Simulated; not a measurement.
A run of the program is set up as follows.

input.yaml

```yaml
crystal:
  lattice:
    - [1.77062086, 1.0222684302, 7.1080330971]
    - [-1.77062086, 1.0222684302, 7.1080330971]
    - [0.0, -2.0445368603, 7.1080330971]
  atoms:
    - { symbol: Au, position: [0.0, 0.0, 0.0] }
    - { symbol: Cr, position: [0.5, 0.5, 0.5], spin: 3.0 }
    - { symbol: S, position: [0.10768154, 0.10768154, 0.10768154] }
    - { symbol: S, position: [0.89231846, 0.89231846, 0.89231846] }
hamiltonian:
  xc: pbe
  pseudopotentials: { kind: paw }
magnetization:
  spin_polarized: true
kpoints:
  mp_grid: { grid: [9, 9, 9] }
scf:
  occupations: { method: gaussian, width: 0.028 }
output:
  forces: true
  stress: true
  eigenvalues: true
  write_density: true
  write_potential: true
  elf: true
  volumetric_format: npy
```

Potentials or basis: built-in PAW.

The run is started by

```console
$ dft run input.yaml --threads 2 --pin off --max-ram 5632MiB --backend cpu --events-out ev --progress --plain --runs-dir out
```

Q: Estimate the pressure.

A: 0.8 GPa.

Q: Predict the band gap on the k mesh.

A: 0.64 eV, indirect (least direct gap 1.21 eV).

Forces on the atoms (eV/Å):
```
Au   0.000  0.000  0.000
Cr   0.000  0.000  0.000
S    0.000  0.000  0.253
S    0.000  0.000 -0.253
```

Caveat: odd divisions of the mesh miss points on the zone boundary, where band edges often lie, so the gap on the mesh can be too wide; spin-orbit coupling is left out, which moves the levels of the heavy elements; a cell with one magnetic atom can't hold antiferromagnetic order, which such compounds often take. Expect the measured gap to be larger: semilocal functionals such as PBE lack the derivative discontinuity.

Timing: the PBE single point behind this (4 atoms in its input) took 11 s on 2 threads of Intel Xeon Platinum 8488C (Sapphire Rapids), with a peak memory of 0.64 GiB. The host was shared, so the time is rough. The program was a development build.
